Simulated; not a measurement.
# SiO2: lattice vibrations and screening

Aim: for SiO2, relax to small forces and stress, compute the phonons at Γ and, if it has a gap, its response to an electric field and read the electric field gradients at the nuclei.

Method: DFT LDA, scalar-relativistic, plane waves, PAW.

1 further run of the same task is left out (set aside as unsound or not needed).

## Step 1: The system as given

Symmetry: Ama2, No. 40, orthorhombic system. The conventional cell has a = 8.253 Å, b = 8.763 Å, c = 4.958 Å, α = 90.00°, β = 90.00°, γ = 90.00°. Around Si (site symmetry 1) lie 4 O at 1.61 Å. O (site symmetry 2) has 2 Si at 1.61 Å in its first shell of neighbours. O (site symmetry 1) is surrounded by 2 Si at 1.61 Å. Around O (site symmetry m) lie 2 Si at 1.61 Å.

As a file:

```
Si O
1.0
     8.25299    0.00000    0.00000
     0.00000    4.38129    2.47879
     0.00000   -4.38129    2.47879
Si O
4 8
Direct
  0.93736 0.66900 0.33996
  0.43736 0.33996 0.66900
  0.56264 0.66900 0.33996
  0.06264 0.33996 0.66900
  0.00000 0.60371 0.60371
  0.54309 0.03207 0.46431
  0.25000 0.26080 0.57509
  0.45691 0.46431 0.03207
  0.75000 0.57509 0.26080
  0.04309 0.46431 0.03207
  0.50000 0.60371 0.60371
  0.95691 0.03207 0.46431
```

It goes back to an entry of the Materials Project, which need not be the stable form.

It is the result of an earlier relaxation at this level (volume 14.94 Å³/atom; gap on the mesh: 5.63 eV).

## Step 2: A stricter relaxation

Response functions are second derivatives at a minimum, so forces and stress are first brought close to zero on the mesh and occupations that the response runs use.

File input.yaml:

```yaml
crystal:
  lattice:
    - [8.2529899139, 0.0, 0.0]
    - [0.0, 4.3812862906, 2.4787945174]
    - [0.0, -4.3812862906, 2.4787945174]
  atoms:
    - { symbol: Si, position: [0.9373561881, 0.6690030012, 0.3399599509] }
    - { symbol: Si, position: [0.4373561881, 0.3399599509, 0.6690030012] }
    - { symbol: Si, position: [0.5626438119, 0.6690030012, 0.3399599509] }
    - { symbol: Si, position: [0.0626438119, 0.3399599509, 0.6690030012] }
    - { symbol: O, position: [0.0, 0.6037126458, 0.6037126458] }
    - { symbol: O, position: [0.5430863167, 0.0320744236, 0.4643070199] }
    - { symbol: O, position: [0.25, 0.2607983534, 0.5750925538] }
    - { symbol: O, position: [0.4569136833, 0.4643070199, 0.0320744236] }
    - { symbol: O, position: [0.75, 0.5750925538, 0.2607983534] }
    - { symbol: O, position: [0.0430863167, 0.4643070199, 0.0320744236] }
    - { symbol: O, position: [0.5, 0.6037126458, 0.6037126458] }
    - { symbol: O, position: [0.9569136833, 0.0320744236, 0.4643070199] }
basis:
  ecutwfc: 420
kpoints:
  mp_grid: { grid: [4, 6, 6] }
hamiltonian:
  xc: lda
scf:
  occupations: { method: fixed }
output:
  forces: true
  stress: true
  eigenvalues: true
  write_density: true
  write_potential: true
  elf: true
  volumetric_format: npy
relax:
  adjacent_minimum: "off"
  f_tol: 0.001
  max_steps: 60
  cell: { stress_tol: 0.01 }
```

Command:

```sh
> dft run input.yaml --threads 4 --pin off --max-ram 12288MiB --backend cpu --events-out ev --progress --plain --runs-dir out
```

The log of the run:

```text
Warning: RAYON_NUM_THREADS=4 ignored (pool sized by the plan → 4); use --threads N
Engine: dft, x86_64-unknown-linux-gnu
Pseudopotentials: kind: paw
Pseudopotential: Si, paw, valence charge 4, recommended cutoff 420 eV (normal), Si.paw
Pseudopotential: O, paw, valence charge 6, recommended cutoff 420 eV (normal), O.paw
Functional definition: SPW92
  exchange = slater_x
  correlation = pw_c
Crystal: 12 atoms, lattice volume = 179.260 Å³
Basis set: ecut = 420 eV, 3505 PW (Γ)
Bands: 44, of which v1, the nominal top of the filled ones, is band 32 counted from 1 (31 counted from 0)
Symmetry: 4 space group operations
Space group: Ama2 (ITA 40), of the structure as read, at distance tolerance 5.6e-5 Å
k-points: 39 of 144 (time reversal used)
Non-local potential: Si, projectors of the file, l = 0: 2, l = 1: 2, l = 2: 2
Non-local potential: O, projectors of the file, l = 0: 2, l = 1: 2, l = 2: 1
PAW form: soft (Blöchl's): semilocal exchange-correlation on the pseudo side does not see the compensation charge
PAW frozen core: Si, regenerated for the run's functional, and the local potential with it (the file was generated under x = pbe(κ = 0.804, μ = 0.2195149727645171), c = pbe(β = 0.06672455060314922))
PAW frozen core: O, regenerated for the run's functional, and the local potential with it (the file was generated under x = pbe(κ = 0.804, μ = 0.2195149727645171), c = pbe(β = 0.06672455060314922))
PAW one-centre angular grid: Si, 110 points (default); XC on 64 Gauss nodes
PAW one-centre angular grid: O, 110 points (default); XC on 64 Gauss nodes
Initial density: superposition of atomic densities (neutral atoms: chi_scale 0, normalization atom), corrected by the library's trained network
Initial wavefunctions: pseudopotential atomic-orbital guess
Functional: x = slater, c = lda
SCF iter   1: F=—  HF=-6890.800471 eV  |F-HF|=—  |Δ(HF+E_count)|=         —  Δρ=1.18e-2  dr2=2.24e-1  ethr=1.77e-3  ⟨swp⟩=4.7  Hψ=7375  notcnv=0  defer=354
preconditioner: auto → Resta (q_TF=auto, 2.298 Å⁻¹)  ε∞=2.8  [insulator: Δε(μ)=5.463 eV  Ē_g=16.355 eV  n_scr=36 (ndim 8)  ℏωp=22.2 eV  f_vac=0.255  ε∞_Penn≈2.8]
SCF iter   2: F=—  HF=-6890.737388 eV  |F-HF|=—  |Δ(HF+E_count)|=   6.31e-2  Δρ=3.24e-3  dr2=5.94e-3  ethr=3.49e-4  ⟨swp⟩=2.1  Hψ=3030  notcnv=0  defer=388
SCF iter   3: F=—  HF=-6890.735745 eV  |F-HF|=—  |Δ(HF+E_count)|=   1.64e-3  Δρ=1.43e-3  dr2=2.01e-3  ethr=9.28e-6  ⟨swp⟩=2.6  Hψ=2676  notcnv=0  defer=390
SCF iter   4: F=—  HF=-6890.735250 eV  |F-HF|=—  |Δ(HF+E_count)|=   4.95e-4  Δρ=5.81e-4  dr2=3.63e-4  ethr=3.15e-6  ⟨swp⟩=1.0  Hψ=1518  notcnv=0  defer=388
SCF iter   5: F=—  HF=-6890.735168 eV  |F-HF|=—  |Δ(HF+E_count)|=   8.23e-5  Δρ=1.43e-4  dr2=2.67e-5  ethr=5.67e-7  ⟨swp⟩=2.0  Hψ=2391  notcnv=0  defer=377
SCF iter   6: F=—  HF=-6890.735067 eV  |F-HF|=—  |Δ(HF+E_count)|=   1.00e-4  Δρ=1.64e-5  dr2=6.63e-7  ethr=4.17e-8  ⟨swp⟩=2.0  Hψ=2301  notcnv=0  defer=261
SCF iter   7: F=-6890.735068 eV  HF=-6890.735068 eV  |F-HF|=7.44e-8  |Δ(HF+E_count)|=   8.42e-7  Δρ=3.18e-6  dr2=2.57e-8  ethr=1.56e-10  ⟨swp⟩=20.0  Hψ=15883  notcnv=0
SCF 1 converged in 7 iterations: F = -6890.735068 eV  dr2 = 2.57e-8
relax step   1: F+E_penalty+E_count = -6890.73506833 eV  Δ(F+E_penalty+E_count) = +0.000e0 eV  max|allowed force component| = 5.387e-4 eV/Å  Δτ_max = 0.0000 Å  P = -0.013 GPa  Ω = 179.260 Å³  (7 SCF iters, dr2 threshold 1.00e-7 eV, accepted)
Crystal: 12 atoms, lattice volume = 179.249 Å³
Initial density: handed on by an earlier stage of this run
Initial wavefunctions: those handed on with the density
iter 1 solved again at ethr=4.07e-10 eV; its pass at ethr=3.10e-3 eV (dr2=2.60e-7 eV) is discarded
SCF iter   1: F=—  HF=-6890.735117 eV  |F-HF|=—  |Δ(HF+E_count)|=         —  Δρ=1.23e-5  dr2=2.31e-7  ethr=4.07e-10  ⟨swp⟩=2.0  Hψ=5928  notcnv=0
preconditioner: auto → Resta (q_TF=auto, 2.298 Å⁻¹)  ε∞=2.8  [insulator: Δε(μ)=5.628 eV  Ē_g=16.460 eV  n_scr=36 (ndim 8)  ℏωp=22.2 eV  f_vac=0.244  ε∞_Penn≈2.8]
SCF iter   2: F=—  HF=-6890.735117 eV  |F-HF|=—  |Δ(HF+E_count)|=   2.12e-8  Δρ=5.16e-6  dr2=3.17e-8  ethr=3.60e-10  ⟨swp⟩=2.0  Hψ=2449  notcnv=0
SCF iter   3: F=—  HF=-6890.735117 eV  |F-HF|=—  |Δ(HF+E_count)|=   1.49e-8  Δρ=2.25e-6  dr2=8.71e-9  ethr=4.95e-11  ⟨swp⟩=2.0  Hψ=2728  notcnv=0
SCF iter   4: F=-6890.735117 eV  HF=-6890.735117 eV  |F-HF|=6.94e-10  |Δ(HF+E_count)|=   1.07e-8  Δρ=3.24e-7  dr2=2.85e-10  ethr=1.00e-12  ⟨swp⟩=7.8  Hψ=11710  notcnv=0
SCF 2 converged in 4 iterations: F = -6890.735117 eV  dr2 = 2.85e-10
relax step   2: F+E_penalty+E_count = -6890.73511679 eV  Δ(F+E_penalty+E_count) = -4.846e-5 eV  max|allowed force component| = 7.010e-4 eV/Å  Δτ_max = 0.0001 Å  P = -0.006 GPa  Ω = 179.249 Å³  energy of the carried Pulay correction = +4.764e-5 eV  (4 SCF iters, dr2 threshold 4.28e-10 eV, accepted)
Initial wavefunctions: pseudopotential atomic-orbital guess (no wavefunctions were taken with the density)
iter 1 solved again at ethr=4.97e-8 eV; its pass at ethr=3.10e-3 eV (dr2=3.18e-5 eV) is discarded
SCF iter   1: F=—  HF=-6890.735128 eV  |F-HF|=—  |Δ(HF+E_count)|=         —  Δρ=1.30e-6  dr2=8.60e-10  ethr=4.97e-8  ⟨swp⟩=3.6  Hψ=11888  notcnv=0  defer=390
eigensolver tolerance schedule: the retry pair's looser diagonalisation over-reported the residual by 37018.02 of it (diagonalisation noise at 1.46 of the residual, at the tolerance the schedule requests for it); recorded, not acted on — ethr = c·dr2/N_el stays at c = 1.0e-1
preconditioner: auto → Resta (q_TF=auto, 2.298 Å⁻¹)  ε∞=2.8  [insulator: Δε(μ)=5.628 eV  Ē_g=16.479 eV  n_scr=36 (ndim 8)  ℏωp=22.2 eV  f_vac=0.244  ε∞_Penn≈2.8]
SCF iter   2: F=—  HF=-6890.735031 eV  |F-HF|=—  |Δ(HF+E_count)|=   9.71e-5  Δρ=6.23e-7  dr2=2.61e-10  ethr=1.34e-12  ⟨swp⟩=4.0  Hψ=4361  notcnv=0  defer=387
SCF iter   3: F=—  HF=-6890.735031 eV  |F-HF|=—  |Δ(HF+E_count)|=  2.39e-10  Δρ=2.91e-7  dr2=7.65e-11  ethr=1.00e-12  ⟨swp⟩=1.0  Hψ=1513  notcnv=0  defer=387
SCF iter   4: F=—  HF=-6890.735031 eV  |F-HF|=—  |Δ(HF+E_count)|=  1.76e-10  Δρ=1.10e-7  dr2=1.68e-11  ethr=1.00e-12  ⟨swp⟩=1.0  Hψ=1513  notcnv=0  defer=387
SCF iter   5: F=-6890.735031 eV  HF=-6890.735031 eV  |F-HF|=0.00e0  |Δ(HF+E_count)|=  4.55e-12  Δρ=5.14e-8  dr2=3.31e-12  ethr=1.00e-12  ⟨swp⟩=16.9  Hψ=12231  notcnv=0
SCF 3 converged in 5 iterations: F = -6890.735031 eV  dr2 = 3.31e-12
relax step   3: F+E_penalty+E_count = -6890.73503090 eV  Δ(F+E_penalty+E_count) = +8.589e-5 eV  max|allowed force component| = 7.018e-4 eV/Å  Δτ_max = 0.0000 Å  P = -0.006 GPa  Ω = 179.249 Å³  stress off target by 6.70e-3 GPa  SCF on the basis re-selected at this cell (its energy is not comparable with the rows above)  (5 SCF iters)
basis re-selected at this cell: Δ(F+E_penalty+E_count) = +8.589e-5 eV, ΔP = -0.000 GPa vs the last step (what re-selecting the basis moved, of the pressure what is left beyond the Pulay correction that the steps carried, after the strain that the cell walked since its last selection, with what the two solves' SCF thresholds leave and, on support functions, any second-order correction that the steps lacked; it is no measure of the basis error at this ecutwfc). This SCF's stress stands 6.70e-3 GPa from its target on what of the cell is left free (relax.cell.stress_tol is 1.00e-2 GPa) and its largest allowed force component is 7.02e-4 eV/Å (relax.f_tol is 1.00e-3 eV/Å): within both
SCF converged after 5 iterations
Free energy (F): -6890.735031 eV
Harris-Foulkes:  -6890.735031 eV  (|F-HF|=0.00e0)
Internal energy: -6890.735031 eV  (E = F + TS)
E sigma→0 (E₀):  -6890.735031 eV
Fermi energy:    0.566251 eV
--- Per-component energies (eV) ---
  E_band       = -396.211960
  E_kinetic    = 1603.279206
  E_local      = -4743.656238  (includes V_loc(G=0)·N_el)
  E_nonlocal   = 502.616610
  E_hartree    = 1749.842190
  E_xc         = -802.986352
  E_vxc        = -939.654158  (∫ρ·V_xc dr)
  E_paw        = -3132.631411  (= ΣΔE_a)
  E_vpaw       = -318.503136  (= ΣTr[D̂ρ^β])
  E_aug_tail   = 0.021309  (compensation charges beyond the density's cutoff)
  E_ewald      = -2068.333039
  E_core_change = 1.112695  (= ΣΔE_core)
  E_smearing   = -0.000000  (= −TS)
  E_closure    = 0.000000  (closes the sum)
  Σ components = -6890.735031   (vs F -6890.735031, Δ=0.00e0)
--- Forces (eV/Å), atoms counted from 1 ---
  atom   1  Si     0.00033997     0.00008734    -0.00018124
  atom   2  Si     0.00033997    -0.00008734    -0.00018124
  atom   3  Si    -0.00033997     0.00008734    -0.00018124
  atom   4  Si    -0.00033997    -0.00008734    -0.00018124
  atom   5  O      0.00000000     0.00000000     0.00070053
  atom   6  O      0.00053899     0.00043508    -0.00011641
  atom   7  O      0.00000000     0.00013082    -0.00011283
  atom   8  O     -0.00053899    -0.00043508    -0.00011641
  atom   9  O      0.00000000    -0.00013082    -0.00011283
  atom  10  O      0.00053899    -0.00043508    -0.00011641
  atom  11  O      0.00000000     0.00000000     0.00070053
  atom  12  O     -0.00053899     0.00043508    -0.00011641
  max |Σ_I F_I| component: 1.52e-5 eV/Å
--- Stress (GPa, compression-positive) ---
       -0.006311       0.000000       0.000000
        0.000000      -0.006293       0.000000
        0.000000       0.000000      -0.006704
  P = ⅓ Tr σ = -0.0064 GPa (-0.064 kbar)
--- Band table (eV; the first three rows and the last of 39) ---
  k-point 0: bands = ["-18.5441", "-18.0896", "-17.0596", "-16.3857", "-16.3796", "-16.3444", "-16.3200", "-16.3188", "-8.8516", "-7.7900", "-5.6252", "-5.1859", "-5.0690", "-4.9674", "-4.7941", "-4.6424", "-2.4616", "-2.2511", "-1.8340", "-1.6965", "-1.4411", "-1.2205", "-1.1931", "-1.1439", "-1.1405", "-1.0920", "-0.2597", "-0.1609", "-0.1224", "0.2344", "0.4550", "0.5663", "6.1939", "8.5876", "9.0394", "9.4314", "9.6145", "10.6026", "10.7195", "10.9747", "11.0782", "11.2790", "12.0609", "12.1095"]
  k-point 1: bands = ["-18.4674", "-18.0067", "-17.1560", "-16.4729", "-16.3931", "-16.3848", "-16.3318", "-16.3288", "-8.6543", "-7.6051", "-5.8831", "-5.2550", "-5.0290", "-4.9288", "-4.6830", "-4.5377", "-2.4989", "-2.2830", "-1.8452", "-1.7529", "-1.4679", "-1.4245", "-1.2621", "-1.1377", "-1.0810", "-0.9341", "-0.4579", "-0.1694", "-0.1296", "0.2289", "0.3708", "0.5278", "6.5721", "8.8915", "9.1481", "9.5093", "9.7668", "10.5095", "10.5508", "10.6610", "11.3163", "11.4402", "11.8858", "11.9905"]
  k-point 2: bands = ["-18.2629", "-17.7844", "-17.4074", "-16.7930", "-16.4000", "-16.3931", "-16.3491", "-16.3444", "-8.1686", "-7.1596", "-6.4092", "-5.4985", "-4.9253", "-4.8104", "-4.4864", "-4.3897", "-2.5716", "-2.3280", "-1.9690", "-1.9113", "-1.8207", "-1.3900", "-1.3568", "-1.0746", "-0.9266", "-0.7933", "-0.6278", "-0.2847", "-0.1511", "0.1593", "0.1641", "0.4505", "7.5035", "9.3862", "9.5582", "9.6133", "9.9340", "10.2303", "10.5400", "10.5525", "11.0070", "11.2314", "11.7881", "11.8252"]
  k-point 38: bands = ["-17.9394", "-17.9394", "-17.2171", "-17.2171", "-16.3871", "-16.3871", "-16.3832", "-16.3832", "-7.4971", "-7.4971", "-5.8811", "-5.8811", "-4.6902", "-4.6902", "-4.5799", "-4.5799", "-2.3307", "-2.3307", "-1.8544", "-1.8544", "-1.8050", "-1.8050", "-1.3976", "-1.3976", "-1.1687", "-1.1687", "-0.4890", "-0.4890", "0.0143", "0.0143", "0.2726", "0.2726", "8.8693", "8.8693", "9.1575", "9.1575", "10.0873", "10.0873", "10.8475", "10.8475", "11.2279", "11.2279", "12.0376", "12.0376"]
--- Relaxed structure (2 steps of the walk, 2 accepted, 1 SCFs on fresh bases) ---
  F+E_penalty+E_count = -6890.73503090 eV   max|allowed force component| = 7.018e-4 eV/Å   (the final SCF, on the basis selected at the relaxed cell)
  cell:  # Å, volume = 179.2492 Å³
    - [8.25281303689505, 0.0, 0.0]
    - [0.0, 4.381223190245732, 2.478733761509834]
    - [0.0, -4.381223190245732, 2.478733761509834]
  atoms:
    - { symbol: Si, position: [0.9373571452090802, 0.6690017989500073, 0.33996060483090507] }
    - { symbol: Si, position: [0.43735714520908014, 0.33996060483090507, 0.6690017989500073] }
    - { symbol: Si, position: [0.5626428547909197, 0.6690017989500073, 0.33996060483090507] }
    - { symbol: Si, position: [0.06264285479091974, 0.33996060483090507, 0.6690017989500073] }
    - { symbol: O, position: [0.0, 0.6037241696944271, 0.6037241696944271] }
    - { symbol: O, position: [0.5430912496927355, 0.03207577755844648, 0.4643017297299555] }
    - { symbol: O, position: [0.25, 0.26079439645605224, 0.5750824320164636] }
    - { symbol: O, position: [0.4569087503072643, 0.4643017297299555, 0.03207577755844648] }
    - { symbol: O, position: [0.75, 0.5750824320164636, 0.26079439645605224] }
    - { symbol: O, position: [0.0430912496927356, 0.4643017297299555, 0.03207577755844648] }
    - { symbol: O, position: [0.5, 0.6037241696944271, 0.6037241696944271] }
    - { symbol: O, position: [0.9569087503072644, 0.03207577755844648, 0.4643017297299555] }
```

It took 20 s on 4 threads of Intel Xeon Platinum 8259CL at 2.50GHz (Skylake/Cascade Lake), shared host; peak memory 0.66 GiB.

Step by step:

```csv
step,E - E(step 1) (eV/cell),largest force component (eV/Å),pressure (GPa),volume (Å³)
1,0.0000,0.0005,-0.01,179.26
2,0.0000,0.0007,-0.01,179.25
3,0.0000,0.0007,-0.01,179.25
```

Step 1 is the start. Step 3 repeats the geometry before it on a plane-wave basis chosen anew for that cell, so its energy need not be comparable with the rows above.

Lengths and angles in the start's conventional setting:

|  | before | after | change |
| --- | --- | --- | --- |
| a (Å) | 8.253 | 8.253 | 0.0 % |
| b (Å) | 8.763 | 8.762 | 0.0 % |
| c (Å) | 4.958 | 4.957 | 0.0 % |
| volume (Å³/atom) | 14.94 | 14.94 | 0.0 % |
| shortest distance (Å) | 1.606 | 1.606 | 0.0 % |
| space group (0.01 Å) | Ama2 | Ama2 | same |

The run keeps the 4 symmetry operations of the start, so it could not have lowered the symmetry.

The maps below are laid out on this run's own conventional cell (a, b, c = 8.253, 8.762, 4.957 Å).

Density in a lattice plane of the grid's cell (edges 8.25 and 4.96 Å, at 0.157 of the third edge), which holds Si and O.

Ten even steps from ' ' (0.00 e/Å³) to '@' (7.30 e/Å³):
```
                                                
..                      ......              ....
::                      ::--::              ::--
..      ..--++--..      ..::..              ..::
        ::**@@**::                              
        ..--++--..                              
                                                
                                                
                                                
                                                
                                                
                                                
```
Columns run along the first of these edges and rows up along the second, over one cell in 24 and 12 even steps from the bottom left corner. Atoms in the plane (fractional): Si at (0.44, 0.50), Si at (0.06, 0.50), O at (0.25, 0.58).

ELF in the same plane.

Ten even steps from ' ' (0.00) to '@' (0.85):
```
**==..              ..==**####++..      ..++####
@@##--    ==++==    --##@@@@@@%%==      ==%%@@@@
@@%%--..==%%@@%%==..--%%@@@@@@@@**..  ..**@@@@@@
@@%%----%%@@@@@@%%----%%@@@@@@%%++..  ..++%%@@@@
++::..**@@##--##@@**..::++**++==::      ::==++**
  ::::==@@@@%%@@@@==::::  ....              ....
....  ::**%%%%%%**::  ........              ....
::----::..------..::----::....              ....
--====::..      ..::====--..                  ..
::----::..      ..::----::..                  ..
  ......          ......            ..          
..                      ......              ....
```
Columns run along the first of these edges and rows up along the second, over one cell in 24 and 12 even steps from the bottom left corner. Atoms in the plane (fractional): Si at (0.44, 0.50), Si at (0.06, 0.50), O at (0.25, 0.58).

Both are smooth fields of the valence electrons: close to the nuclei they are not physical.

The highest ELF values outside the cores: 0.86 beside O, off the lines to its neighbours, 0.6 Å from O; 0.86 on the O–Si line, 0.7 Å from O; 0.86 in the shell around O, 0.6 Å from O.

(Continued in part 2 of 3.)
